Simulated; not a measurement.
# CaWO4: the structure under pressure

The task, for CaWO4: follow the structure under pressure.

Computed with an electronic-structure code (DFT PBE, scalar-relativistic, plane waves, PAW, unless a step's input says otherwise).

## (1) The system as given

Symmetry: C2/c, No. 15, monoclinic system. The conventional cell has a = 7.171 Å, b = 10.851 Å, c = 5.069 Å, α = 90.00°, β = 134.89°, γ = 90.00°. Around Ca (site symmetry 2) lie 6 O at 2.22 to 2.39 Å. W (site symmetry 2) has 4 O at 1.67 to 1.88 Å as nearest neighbours. Around O (site symmetry 1) lie 1 W at 1.88 Å and 2 Ca at 2.22 to 2.25 Å. O (site symmetry 1) has 1 W at 1.67 Å and 1 Ca at 2.39 Å as nearest neighbours.

As a file:

```
Ca W O
1.0
     3.58572   -5.42550    0.00000
     3.58572    5.42550    0.00000
    -3.57723    0.00000    3.59141
Ca W O
2 2 8
Direct
  0.39000 0.61000 0.75000
  0.61000 0.39000 0.25000
  0.86750 0.13250 0.75000
  0.13250 0.86750 0.25000
  0.27370 0.21050 0.31120
  0.78950 0.72630 0.18880
  0.72630 0.78950 0.68880
  0.21050 0.27370 0.81120
  0.64440 0.08300 0.37870
  0.91700 0.35560 0.12130
  0.35560 0.91700 0.62130
  0.08300 0.64440 0.87870
```

The structure rests on an entry of the Crystallography Open Database; cell or positions may have been set otherwise for this series.

## (2) Relaxing cell and atoms: CaWO4, no spin, 10 GPa

Contents of input.yaml:

```yaml
crystal:
  lattice:
    - [3.5857185272, -5.4255, 0.0]
    - [3.5857185272, 5.4255, 0.0]
    - [-3.5772265054, 0.0, 3.5914080149]
  atoms:
    - { symbol: Ca, position: [0.39, 0.61, 0.75] }
    - { symbol: Ca, position: [0.61, 0.39, 0.25] }
    - { symbol: W, position: [0.8675, 0.1325, 0.75] }
    - { symbol: W, position: [0.1325, 0.8675, 0.25] }
    - { symbol: O, position: [0.2737, 0.2105, 0.3112] }
    - { symbol: O, position: [0.7895, 0.7263, 0.1888] }
    - { symbol: O, position: [0.7263, 0.7895, 0.6888] }
    - { symbol: O, position: [0.2105, 0.2737, 0.8112] }
    - { symbol: O, position: [0.6444, 0.083, 0.3787] }
    - { symbol: O, position: [0.917, 0.3556, 0.1213] }
    - { symbol: O, position: [0.3556, 0.917, 0.6213] }
    - { symbol: O, position: [0.083, 0.6444, 0.8787] }
scf:
  occupations: { method: fixed }
output:
  forces: true
  stress: true
  eigenvalues: true
  write_density: true
  write_potential: true
  elf: true
  volumetric_format: npy
kpoints:
  mp_grid: { grid: [6, 6, 6] }
hamiltonian:
  xc: pbe
relax:
  f_tol: 0.005
  max_steps: 60
  cell: { stress_tol: 0.03, p_target: 10.0 }
```

Run with:

```console
> dft run input.yaml --threads 8 --pin off --max-ram 16384MiB --backend cpu --events-out ev --progress --plain --runs-dir out
```

The log of the run:

```text
Warning: RAYON_NUM_THREADS=8 ignored (pool sized by the plan → 8); use --threads N
Engine: dft, aarch64-unknown-linux-gnu
Pseudopotentials: kind: paw
Pseudopotential: Ca, paw, valence charge 10, recommended cutoff 420 eV (normal), Ca.paw
Pseudopotential: W, paw, valence charge 14, recommended cutoff 420 eV (normal), W.paw
Pseudopotential: O, paw, valence charge 6, recommended cutoff 420 eV (normal), O.paw
Functional definition: PBE
  parameter kappa = 0.804
  parameter beta = 0.06672455060314922
  exchange = pbe_x(kappa = kappa, mu = beta*pi^2/3)
  correlation = pbe_c(beta = beta)
Crystal: 12 atoms, lattice volume = 139.737 Å³
Basis set: ecut = 420 eV, 2733 PW (Γ), exchange–correlation on 90×90×72 points (8 copies of the dense FFT grid, shifted against one another)
Bands: 60, of which v1, the nominal top of the filled ones, is band 48 counted from 1 (47 counted from 0)
Symmetry: 4 space group operations
Space group: C2/c (ITA 15), of the structure as read, at distance tolerance 5.2e-5 Å
k-points: 68 of 216
Non-local potential: Ca, projectors of the file, l = 0: 3, l = 1: 2, l = 2: 2
Non-local potential: W, projectors of the file, l = 0: 3, l = 1: 2, l = 2: 2, l = 3: 1
Non-local potential: O, projectors of the file, l = 0: 2, l = 1: 2, l = 2: 1
PAW form: soft (Blöchl's): semilocal exchange-correlation on the pseudo side does not see the compensation charge
PAW one-centre angular grid: Ca, 110 points (default); XC on 64 Gauss nodes
PAW one-centre angular grid: W, 590 points (default); XC on 64 Gauss nodes
PAW one-centre angular grid: O, 110 points (default); XC on 64 Gauss nodes
Initial density: superposition of atomic densities (neutral atoms: chi_scale 0, normalization atom), corrected by the library's trained network
Initial wavefunctions: pseudopotential atomic-orbital guess
Functional: x = pbe(κ = 0.804, μ = 0.2195149727645171), c = pbe(β = 0.06672455060314922)
SCF iter   1: F=—  HF=-28952.002347 eV  |F-HF|=—  |Δ(HF+E_count)|=         —  Δρ=3.66e-3  dr2=1.92e-2  ethr=1.77e-3  ⟨swp⟩=5.0  Hψ=14716  notcnv=0  defer=666
preconditioner: auto → Resta (q_TF=auto, 2.563 Å⁻¹)  ε∞=4.6  [insulator: Δε(μ)=3.572 eV  Ē_g=14.351 eV  n_scr=36 (ndim 8)  ℏωp=27.4 eV  f_vac=0.031  ε∞_Penn≈4.6]
SCF iter   2: F=—  HF=-28951.999929 eV  |F-HF|=—  |Δ(HF+E_count)|=   2.42e-3  Δρ=1.99e-3  dr2=2.75e-3  ethr=2.00e-5  ⟨swp⟩=2.0  Hψ=6285  notcnv=0  defer=680
SCF iter   3: F=—  HF=-28952.000059 eV  |F-HF|=—  |Δ(HF+E_count)|=   1.29e-4  Δρ=8.45e-4  dr2=1.03e-3  ethr=2.86e-6  ⟨swp⟩=2.0  Hψ=5399  notcnv=0  defer=680
SCF iter   4: F=—  HF=-28952.000153 eV  |F-HF|=—  |Δ(HF+E_count)|=   9.41e-5  Δρ=1.96e-4  dr2=4.63e-5  ethr=1.07e-6  ⟨swp⟩=2.0  Hψ=5301  notcnv=0  defer=679
SCF iter   5: F=—  HF=-28951.999894 eV  |F-HF|=—  |Δ(HF+E_count)|=   2.59e-4  Δρ=1.30e-4  dr2=2.32e-5  ethr=4.82e-8  ⟨swp⟩=2.0  Hψ=5508  notcnv=0  defer=528
SCF iter   6: F=—  HF=-28951.999893 eV  |F-HF|=—  |Δ(HF+E_count)|=   4.33e-7  Δρ=2.81e-5  dr2=1.19e-6  ethr=2.42e-8  ⟨swp⟩=2.0  Hψ=5435  notcnv=0  defer=528
SCF iter   7: F=—  HF=-28951.999894 eV  |F-HF|=—  |Δ(HF+E_count)|=   7.66e-7  Δρ=8.68e-6  dr2=1.07e-7  ethr=1.24e-9  ⟨swp⟩=2.0  Hψ=5155  notcnv=0  defer=528
SCF iter   8: F=-28951.999894 eV  HF=-28951.999894 eV  |F-HF|=1.07e-8  |Δ(HF+E_count)|=   1.43e-7  Δρ=2.41e-6  dr2=7.53e-9  ethr=1.04e-10  ⟨swp⟩=18.5  Hψ=34344  notcnv=0
SCF 1 converged in 8 iterations: F = -28951.999894 eV  dr2 = 7.53e-9
relax step   1: F+E_penalty+E_count = -28951.99989420 eV  Δ(F+E_penalty+E_count) = +0.000e0 eV  max|allowed force component| = 1.056e1 eV/Å  Δτ_max = 0.0000 Å  P = +25.763 GPa  Ω = 139.737 Å³  (8 SCF iters, dr2 threshold 1.00e-7 eV, accepted)
[... from here on, the SCF cycles and remarks between the steps are left out ...]
relax step   2: F+E_penalty+E_count = -28954.20677532 eV  Δ(F+E_penalty+E_count) = -2.207e0 eV  max|allowed force component| = 1.022e0 eV/Å  Δτ_max = 0.1986 Å  P = +8.149 GPa  Ω = 148.383 Å³  energy of the carried Pulay correction = -3.581e-2 eV  (9 SCF iters, dr2 threshold 1.20e-6 eV, accepted)
relax step   3: F+E_penalty+E_count = -28954.43948773 eV  Δ(F+E_penalty+E_count) = -2.327e-1 eV  max|allowed force component| = 7.244e-1 eV/Å  Δτ_max = 0.0667 Å  P = +8.798 GPa  Ω = 145.723 Å³  energy of the carried Pulay correction = -2.502e-2 eV  (7 SCF iters, dr2 threshold 1.20e-6 eV, accepted)
relax step   4: F+E_penalty+E_count = -28954.48289771 eV  Δ(F+E_penalty+E_count) = -4.341e-2 eV  max|allowed force component| = 4.324e-1 eV/Å  Δτ_max = 0.0714 Å  P = +12.404 GPa  Ω = 144.847 Å³  energy of the carried Pulay correction = -2.143e-2 eV  (7 SCF iters, dr2 threshold 1.20e-6 eV, accepted)
relax step   5: F+E_penalty+E_count = -28954.51027282 eV  Δ(F+E_penalty+E_count) = -2.738e-2 eV  max|allowed force component| = 1.463e-1 eV/Å  Δτ_max = 0.0114 Å  P = +10.467 GPa  Ω = 144.996 Å³  energy of the carried Pulay correction = -2.204e-2 eV  (5 SCF iters, dr2 threshold 1.20e-6 eV, accepted)
relax step   6: F+E_penalty+E_count = -28954.52522785 eV  Δ(F+E_penalty+E_count) = -1.496e-2 eV  max|allowed force component| = 2.241e-2 eV/Å  Δτ_max = 0.0036 Å  P = +9.942 GPa  Ω = 145.233 Å³  energy of the carried Pulay correction = -2.301e-2 eV  (5 SCF iters, dr2 threshold 1.20e-6 eV, accepted)
relax step   7: F+E_penalty+E_count = -28954.51721560 eV  Δ(F+E_penalty+E_count) = +8.012e-3 eV  max|allowed force component| = 2.782e-2 eV/Å  Δτ_max = 0.0028 Å  P = +10.015 GPa  Ω = 145.091 Å³  energy of the carried Pulay correction = -2.243e-2 eV  (7 SCF iters, dr2 threshold 3.58e-8 eV, accepted)
relax step   8: F+E_penalty+E_count = -28954.51910563 eV  Δ(F+E_penalty+E_count) = -1.890e-3 eV  max|allowed force component| = 1.947e-2 eV/Å  Δτ_max = 0.0074 Å  P = +10.015 GPa  Ω = 145.116 Å³  energy of the carried Pulay correction = -2.253e-2 eV  (7 SCF iters, dr2 threshold 4.84e-8 eV, accepted)
relax step   9: F+E_penalty+E_count = -28954.52325331 eV  Δ(F+E_penalty+E_count) = -4.148e-3 eV  max|allowed force component| = 2.510e-3 eV/Å  Δτ_max = 0.0219 Å  P = +10.015 GPa  Ω = 145.177 Å³  energy of the carried Pulay correction = -2.278e-2 eV  (8 SCF iters, dr2 threshold 2.37e-8 eV, accepted)
relax step  10: F+E_penalty+E_count = -28954.52427455 eV  Δ(F+E_penalty+E_count) = -1.021e-3 eV  max|allowed force component| = 3.257e-4 eV/Å  Δτ_max = 0.0035 Å  P = +10.001 GPa  Ω = 145.194 Å³  energy of the carried Pulay correction = -2.285e-2 eV  (7 SCF iters, dr2 threshold 1.17e-8 eV, accepted)
relax step  11: F+E_penalty+E_count = -28954.55277919 eV  Δ(F+E_penalty+E_count) = -2.850e-2 eV  max|allowed force component| = 6.255e-4 eV/Å  Δτ_max = 0.0000 Å  P = +10.325 GPa  Ω = 145.194 Å³  stress off target by 3.35e-1 GPa  SCF on the basis re-selected at this cell (its energy is not comparable with the rows above)  (8 SCF iters)
relax step  12: F+E_penalty+E_count = -28954.57487045 eV  Δ(F+E_penalty+E_count) = -2.209e-2 eV  max|allowed force component| = 1.286e-2 eV/Å  Δτ_max = 0.0032 Å  P = +9.971 GPa  Ω = 145.566 Å³  energy of the carried Pulay correction = -1.523e-3 eV  (5 SCF iters, dr2 threshold 2.80e-7 eV, accepted)
relax step  13: F+E_penalty+E_count = -28954.57953020 eV  Δ(F+E_penalty+E_count) = -4.660e-3 eV  max|allowed force component| = 5.282e-2 eV/Å  Δτ_max = 0.0021 Å  P = +10.136 GPa  Ω = 145.649 Å³  energy of the carried Pulay correction = -1.867e-3 eV  (7 SCF iters, dr2 threshold 1.71e-8 eV, rejected (line search))
relax step  14: F+E_penalty+E_count = -28954.57587383 eV  Δ(F+E_penalty+E_count) = -1.003e-3 eV  max|allowed force component| = 3.827e-3 eV/Å  Δτ_max = 0.0009 Å  P = +9.985 GPa  Ω = 145.583 Å³  energy of the carried Pulay correction = -1.592e-3 eV  (9 SCF iters, accepted)
relax step  15: F+E_penalty+E_count = -28954.57762685 eV  Δ(F+E_penalty+E_count) = -1.753e-3 eV  max|allowed force component| = 3.823e-3 eV/Å  Δτ_max = 0.0000 Å  P = +9.994 GPa  Ω = 145.583 Å³  stress off target by 1.22e-2 GPa  SCF on the basis re-selected at this cell (its energy is not comparable with the rows above)  (5 SCF iters)
basis re-selected at this cell: Δ(F+E_penalty+E_count) = -1.753e-3 eV, ΔP = +0.009 GPa vs the last step (what re-selecting the basis moved, of the pressure what is left beyond the Pulay correction that the steps carried, after the strain that the cell walked since its last selection, with what the two solves' SCF thresholds leave and, on support functions, any second-order correction that the steps lacked; it is no measure of the basis error at this ecutwfc). This SCF's stress stands 1.22e-2 GPa from its target on what of the cell is left free (relax.cell.stress_tol is 3.00e-2 GPa) and its largest allowed force component is 3.82e-3 eV/Å (relax.f_tol is 5.00e-3 eV/Å): within both
SCF converged after 5 iterations
Free energy (F): -28954.577627 eV
Harris-Foulkes:  -28954.577627 eV  (|F-HF|=9.09e-11)
Internal energy: -28954.577627 eV  (E = F + TS)
E sigma→0 (E₀):  -28954.577627 eV
Fermi energy:    8.310258 eV
--- Per-component energies (eV) ---
  E_band       = -702.067905
  E_kinetic    = 2863.316082
  E_local      = -6043.019187  (includes V_loc(G=0)·N_el)
  E_nonlocal   = 510.831243
  E_hartree    = 2102.864129
  E_xc         = -1400.626505
  E_vxc        = -1575.276416  (∫ρ·V_xc dr)
  E_paw        = -20105.986697  (= ΣΔE_a)
  E_vpaw       = -663.667547  (= ΣTr[D̂ρ^β])
  E_aug_tail   = 0.019611  (compensation charges beyond the density's cutoff)
  E_ewald      = -6881.976303
  E_smearing   = -0.000000  (= −TS)
  E_closure    = -0.000000  (closes the sum)
  Σ components = -28954.577627   (vs F -28954.577627, Δ=0.00e0)
--- Forces (eV/Å), atoms counted from 1 ---
  atom   1  Ca     0.00000000    -0.00009019     0.00000000
  atom   2  Ca     0.00000000     0.00009019    -0.00000000
  atom   3  W      0.00000000    -0.00008877     0.00000000
  atom   4  W     -0.00000000     0.00008877    -0.00000000
  atom   5  O     -0.00381088    -0.00222190    -0.00114881
  atom   6  O      0.00381088    -0.00222190     0.00114881
  atom   7  O      0.00381088     0.00222190     0.00114881
  atom   8  O     -0.00381088     0.00222190    -0.00114881
  atom   9  O     -0.00128418    -0.00217878     0.00382257
  atom  10  O      0.00128418    -0.00217878    -0.00382257
  atom  11  O      0.00128418     0.00217878    -0.00382257
  atom  12  O     -0.00128418     0.00217878     0.00382257
  max |Σ_I F_I| component: 4.34e-19 eV/Å
--- Stress (GPa, compression-positive) ---
        9.996337       0.000000      -0.001619
        0.000000       9.987792       0.000000
       -0.001619       0.000000       9.998664
  P = ⅓ Tr σ = 9.9943 GPa (99.943 kbar)
--- Band table (eV; the first three rows and the last of 68) ---
  k-point 0: bands = ["-65.3355", "-65.3343", "-29.7879", "-29.7780", "-29.7775", "-29.7674", "-29.7670", "-29.7471", "-28.8339", "-28.8089", "-10.4394", "-10.1676", "-10.1671", "-10.1620", "-10.1616", "-9.8953", "-9.2864", "-7.9540", "-7.9211", "-7.6913", "-7.6907", "-7.6145", "-7.6138", "-7.6130", "3.4125", "3.6887", "3.7838", "3.7845", "3.9366", "4.2097", "4.5308", "4.9358", "5.2624", "5.2648", "5.4408", "5.7275", "6.2145", "6.2153", "6.7035", "6.9480", "6.9498", "7.0767", "7.1121", "7.1150", "7.7222", "7.9472", "8.3086", "8.3103", "12.3719", "12.8078", "13.0156", "13.1134", "14.6827", "14.6845", "14.6894", "14.8826", "14.8888", "14.9797", "15.7043", "16.1158"]
[... 3 lines left out ...]
--- Relaxed structure (13 steps of the walk, 12 accepted, 2 SCFs on fresh bases) ---
  F+E_penalty+E_count = -28954.57762685 eV   max|allowed force component| = 3.823e-3 eV/Å   (the final SCF, on the basis selected at the relaxed cell)
  cell:  # Å, volume = 145.5828 Å³
    - [3.6368404991056558, -5.505248548569167, -0.0037467522749878098]
    - [3.6368404991056558, 5.505248548569167, -0.0037467522749878098]
    - [-3.63198010292032, 0.0, 3.6393658808912748]
  atoms:
    - { symbol: Ca, position: [0.37498498225187527, 0.6250150177481248, 0.75] }
    - { symbol: Ca, position: [0.625015017748125, 0.37498498225187515, 0.25000000000000006] }
    - { symbol: W, position: [0.8750822593436367, 0.12491774065636355, 0.75] }
    - { symbol: W, position: [0.12491774065636349, 0.8750822593436366, 0.25000000000000006] }
    - { symbol: O, position: [0.2783202016593763, 0.20615417616760173, 0.32835329368254185] }
    - { symbol: O, position: [0.7938458238323983, 0.7216797983406237, 0.1716467063174581] }
    - { symbol: O, position: [0.7216797983406237, 0.7938458238323983, 0.6716467063174583] }
    - { symbol: O, position: [0.20615417616760162, 0.2783202016593762, 0.828353293682542] }
    - { symbol: O, position: [0.6224182933827236, 0.0501649707748715, 0.3440595144159467] }
    - { symbol: O, position: [0.9498350292251291, 0.3775817066172768, 0.15594048558405357] }
    - { symbol: O, position: [0.37758170661727664, 0.9498350292251289, 0.6559404855840535] }
    - { symbol: O, position: [0.050164970774871365, 0.6224182933827235, 0.8440595144159466] }
```

It took 70 s on 8 threads of Arm Neoverse V2, shared host; peak memory 1 GiB.

The steps of the relaxation:

```
step  E - E(step 1) (eV/cell)  largest force component (eV/Å)  pressure (GPa)  volume (Å³)
   1                   0.0000                         10.5648           25.76       139.74
   2                  -2.2069                          1.0223            8.15       148.38
   3                  -2.4396                          0.7244            8.80       145.72
   4                  -2.4830                          0.4324           12.40       144.85
   5                  -2.5104                          0.1463           10.47       145.00
   6                  -2.5253                          0.0224            9.94       145.23
   7                  -2.5173                          0.0278           10.01       145.09
   8                  -2.5192                          0.0195           10.02       145.12
   9                  -2.5234                          0.0025           10.02       145.18
  10                  -2.5244                          0.0003           10.00       145.19
  11                  -2.5529                          0.0006           10.32       145.19
  12                  -2.5750                          0.0129            9.97       145.57
  13                  -2.5796                          0.0528           10.14       145.65
  14                  -2.5760                          0.0038            9.99       145.58
  15                  -2.5777                          0.0038            9.99       145.58
```

Step 1 is the start. Steps 11, 15 each repeat the geometry before them on a plane-wave basis chosen anew, so the energy can jump there without any move. Step 13 was tried and not accepted.

Lengths and angles in the start's conventional setting:

«Before» is this run's own start.

|  | before | after | change |
| --- | --- | --- | --- |
| a (Å) | 7.171 | 7.274 | +1.4 % |
| b (Å) | 10.851 | 11.010 | +1.5 % |
| c (Å) | 5.069 | 5.142 | +1.4 % |
| β (°) | 134.89 | 135.00 | +0.1 % |
| volume (Å³/atom) | 11.64 | 12.13 | +4.2 % |
| shortest distance (Å) | 1.670 | 1.794 | +7.4 % |
| space group (0.01 Å) | C2/c | I4_1/a | changed |

The run keeps the 4 symmetry operations of the start, so it could not have lowered the symmetry.

The maps below are laid out on this run's own conventional cell (a, b, c = 5.143, 5.142, 11.010 Å).

Density in a lattice plane of the grid's cell (edges 5.14 and 11.01 Å, at 0.250 of the third edge), which holds Ca and W.

Ten even steps from ' ' (0.02 e/Å³) to '@' (5.78 e/Å³):
```
::......          ......
%%##..              ..##
%%##..              ..##
::..                  ..
                        
          ..::..        
        ..##%%##..      
        ..##%%##..      
      ......::......    
                        
..                      
@@**..              ..**
@@**..              ..**
..                      
                        
            ..          
        ..**@@**..      
        ..**@@**..      
            ..          
                        
```
Columns run along the first of these edges and rows up along the second, over one cell in 12 and 20 even steps from the bottom left corner. Atoms in the plane (fractional): Ca at (0.00, 0.37), Ca at (0.50, 0.13), W at (0.00, 0.88), W at (0.50, 0.62).

ELF in the same plane.

Ten even steps from ' ' (0.01) to '@' (0.86):
```
++--==####::  ::####==--
==##------..  ..------##
==%%==..          ..==%%
++--....          ....--
......  ..........  ....
      ....--++--....    
      ..==%%==%%==..    
  ..------##==##------..
  ::####==--++--==####::
    ==**++::..::++**==  
%%++  ....      ....  ++
@@@@**              **@@
@@@@**              **@@
%%++    ..      ..    ++
                        
    ..    ++%%++    ..  
        **@@@@@@**      
        **@@@@@@**      
    ....  ++%%++  ....  
..::++**==      ==**++::
```
Columns run along the first of these edges and rows up along the second, over one cell in 12 and 20 even steps from the bottom left corner. Atoms in the plane (fractional): Ca at (0.00, 0.37), Ca at (0.50, 0.13), W at (0.00, 0.88), W at (0.50, 0.62).

Both are smooth fields of the valence electrons: close to the nuclei they are not physical.

The highest ELF values outside the cores: 0.86 in the shell around O, 0.6 Å from O; 0.85 beside O, off the lines to its neighbours, 0.6 Å from O.

(Continued in part 2 of 3.)
